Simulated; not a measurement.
# GeC (singlet): one geometry, many settings at distance Ge1–C2 = 2.304 Å

What do other methods and options give for GeC (singlet) at this geometry, and how long do they take?

The runs use an electronic-structure code, Gaussian basis; the settings change from run to run.

26 further runs of the same task are left out: 2 for a known fault of the program, 15 that didn't finish, 9 set aside as unsound or not needed.

**1. What is computed**

The geometry derives from a PBE0/def2-TZVP stationary point (not a proven minimum). One bond is set to the value named and the two fragments are kept rigid. No spin-orbit coupling is included. The filled d shell of Ge may be among the frozen orbitals whatever the setting's name suggests; the logs give the count.

2 atoms, charge 0, spin multiplicity 1.

Atoms are counted from 1 here; the program's logs count them from 0.

Bond lengths: Ge1–C2 2.304 Å.

**2. CCSD on RHF/def2-SVP**

Input file in.yaml:

```yaml
crystal:
  periodic: [false, false, false]
  atoms:
    - {symbol: Ge, position_ang: [0.000000, 0.000000, 0.000000]}
    - {symbol: C, position_ang: [0.000000, 0.000000, 2.304000]}
basis:
  gaussian: {orbitals: def2-SVP}
magnetization: {spin_polarized: false}
correlation: {method: ccsd, electrons: valence}
```

Launch:

```console
$ dft run in.yaml --threads 1 --pin off --events-out ev --progress --plain --max-ram 2393MiB
```

What it wrote, shortened:

```text
Functional definition: HF
  name "HF"
  cite "Fock, Z. Phys. 61, 126 (1930) doi:10.1007/BF01340294"
  parent pbe
[...]
460 factors; integrals over basis functions are off by at most 4.9e-4 eV
[...]
mean field -57488.22196209 eV, -2112.6531901904 hartree, gradient 2.5e-6 eV, S^2 0.000000; 10 other end points of the search recorded, 0 dependent functions left out; unrestricted orbitals would lower it
[...]
determinant -57488.22196209 eV, -2112.6531901904 hartree, with singles and doubles -57497.55947216 eV, -2112.9963373564 hartree
determinant -57486.30018635 eV, -2112.5825662346 hartree, with singles and doubles -57496.50252483 eV, -2112.9574952584 hartree
determinant -57486.00824434 eV, -2112.5718375637 hartree, with singles and doubles -57496.52360139 eV, -2112.9582698075 hartree
[...]
unrestricted determinant -57490.25492856 eV, -2112.7279003301 hartree, S^2 1.8749
10 core orbitals not correlated: weight in the atoms' cores, before any rotation towards them, 1.000 or more for the frozen orbitals, at most 0.000 for the correlated occupied ones
reference -57488.22196209 eV, -2112.6531901904 hartree; 9, 9 occupied and 27, 27 virtual orbitals, 460 factors
second order -8.79392250 eV of doubles, -0.00000000 eV of singles
cycle   1  -8.60982693 eV  change   -1.3e-1 eV  update   1.2e-1
[...]
cycle  15  -9.33703227 eV  change   -1.6e-5 eV  update   1.3e-5
WARN: the results are in doubt because among natural orbitals full CI differs from the method by -0.094 eV
Total energy: -57497.55899436 eV, -2112.9963197974 hartree
In doubt: among natural orbitals full CI differs from the method by -0.094 eV
```

It took 21 s on 1 thread of AMD EPYC 7R43, shared host.

From the report: correlation -9.3370 eV; T1 0.022; largest double amplitude 0.29. The program marks this result as in doubt; its last lines say why.

**3. CCSD/6-31G**

Input file in.yaml:

```yaml
crystal:
  periodic: [false, false, false]
  atoms:
    - {symbol: Ge, position_ang: [0.000000, 0.000000, 0.000000]}
    - {symbol: C, position_ang: [0.000000, 0.000000, 2.304000]}
basis:
  gaussian: {orbitals: 6-31G}
magnetization: {spin_polarized: true, initial_magnetization: 0}
hamiltonian: {xc: {name: r2SCAN}}
correlation: {method: ccsd, electrons: all}
scf: {omitted_lower_state_checks: [cluster_reference]}
```

The command is unchanged.

What it wrote, shortened:

```text
Functional definition: r2SCAN
  name "r2SCAN"
  cite "Furness, Kaplan, Ning, Perdew & Sun, J. Phys. Chem. Lett. 11, 8208 (2020) doi:10.1021/acs.jpclett.0c02405"
  cite "Furness, Kaplan, Ning, Perdew & Sun, J. Phys. Chem. Lett. 11, 9248 (2020) doi:10.1021/acs.jpclett.0c03077"
  parent r2scan
[...]
378 factors; integrals over basis functions are off by at most 5.8e-4 eV
[...]
mean field -57537.11032322 eV, -2114.4498043241 hartree, gradient 7.1e-6 eV, S^2 1.000025; 9 other end points of the search recorded, 0 dependent functions left out
reference -57487.39190859 eV, -2112.6226862870 hartree; 19, 19 occupied and 19, 19 virtual orbitals, 378 factors
second order -9.83850166 eV of doubles, -0.32027221 eV of singles
cycle   1  -9.02715413 eV  change    5.6e-1 eV  update   8.3e-2
[...]
cycle  14  -9.49946401 eV  change    1.2e-5 eV  update   2.4e-5
WARN: these amplitudes may be one of several solutions (largest doubles amplitude 0.21, level shift 1.91 eV)
Total energy: -57496.89137260 eV, -2112.9717851502 hartree
Checks for a lower state left out: cluster_reference
```

Wall time 43 s (1 thread of AMD EPYC 7R43, shared host).

From the report: ⟨S²⟩ of the determinant 1.000 (pure singlet: 0.00); correlation -9.4995 eV; T1 0.010; largest double amplitude 0.21. The determinant is far from a pure spin state, so its energy mixes those of several spin states (harmless only where they are near-degenerate, as at dissociation). The orbitals are Kohn-Sham ones, so correlation energy and T1 don't compare with those on Hartree-Fock orbitals. The report flags that the cluster equations may have other roots.

**4. CCSDT/6-31G**

Input file in.yaml:

```yaml
crystal:
  periodic: [false, false, false]
  atoms:
    - {symbol: Ge, position_ang: [0.000000, 0.000000, 0.000000]}
    - {symbol: C, position_ang: [0.000000, 0.000000, 2.304000]}
basis:
  gaussian: {orbitals: 6-31G}
magnetization: {spin_polarized: false}
hamiltonian: {xc: {name: PBE}}
correlation: {method: ccsdt, electrons: valence}
scf: {omitted_lower_state_checks: [cluster_reference]}
output: {forces: true}
```

Launched as before.

What it wrote, shortened:

```text
Functional definition: PBE
  name "PBE"
  cite "Perdew, Burke & Ernzerhof, Phys. Rev. Lett. 77, 3865 (1996) doi:10.1103/PhysRevLett.77.3865"
  parent pbe
[...]
627 factors; integrals over basis functions are off by at most 6.1e-8 eV
[...]
mean field -57527.93141217 eV, -2114.1124855647 hartree, gradient 2.6e-6 eV, S^2 0.000000; 7 other end points of the search recorded, 0 dependent functions left out; unrestricted orbitals would lower it
10 core orbitals not correlated: weight in the atoms' cores, before any rotation towards them, 1.000 or more for the frozen orbitals, at most 0.000 for the correlated occupied ones
reference -57486.55067670 eV, -2112.5917715853 hartree; 9, 9 occupied and 19, 19 virtual orbitals, 627 factors
second order -8.79282111 eV of doubles, -0.37724314 eV of singles
cycle   1  -8.20752451 eV  change    3.0e-1 eV  update   1.1e-1
[...]
cycle  35  -9.12364369 eV  change   -5.4e-7 eV  update   2.6e-7
WARN: the results are in doubt because among natural orbitals full CI differs from the method by -0.097 eV
[...]
Total energy: -57495.67432039 eV, -2112.9270593066 hartree
Atom 0 at     0.000000     0.000000     0.000000 Å, force    -0.000000     0.000000     1.997895 eV/Å
Atom 1 at     0.000000     0.000000     2.304000 Å, force    -0.000000    -0.000000    -1.997895 eV/Å
Dipole moment:    -0.000000    -0.000000    -0.301624 e Å
In doubt: among natural orbitals full CI differs from the method by -0.097 eV
Checks for a lower state left out: cluster_reference
```

It took 1.9 min on 1 thread of AMD EPYC 7R43, shared host; peak memory 0.25 GiB.

From the report: correlation -9.1236 eV; T1 0.012; largest double amplitude 0.33. The orbitals are Kohn-Sham ones, so correlation energy and T1 don't compare with those on Hartree-Fock orbitals. Mind the lines of doubt at the end of the log.

**5. The runs in one table**

 † marks a result that the program doubts.

```csv
level,correlated,functions,energy (eV),time
CCSD on RHF/def2-SVP †,valence,46,-57497.5590,21 s
CCSD/6-31G (on r2SCAN orbitals) †,all,38,-57496.8914,43 s
CCSDT/6-31G (on PBE orbitals) †,valence,38,-57495.6743,1.9 min
```

**6. Summary of results**

```
quantity                                     value
    runs                                         3
quickest              CCSD on RHF/def2-SVP †, 21 s
 slowest  CCSDT/6-31G (on PBE orbitals) †, 1.9 min
```

In words: Total energies in different bases, with other cores or another treatment of relativity can't be set against each other. CCSDT/6-31G (on PBE orbitals) † took 6 times as long as CCSD on RHF/def2-SVP †; the jobs differ in more than the method.
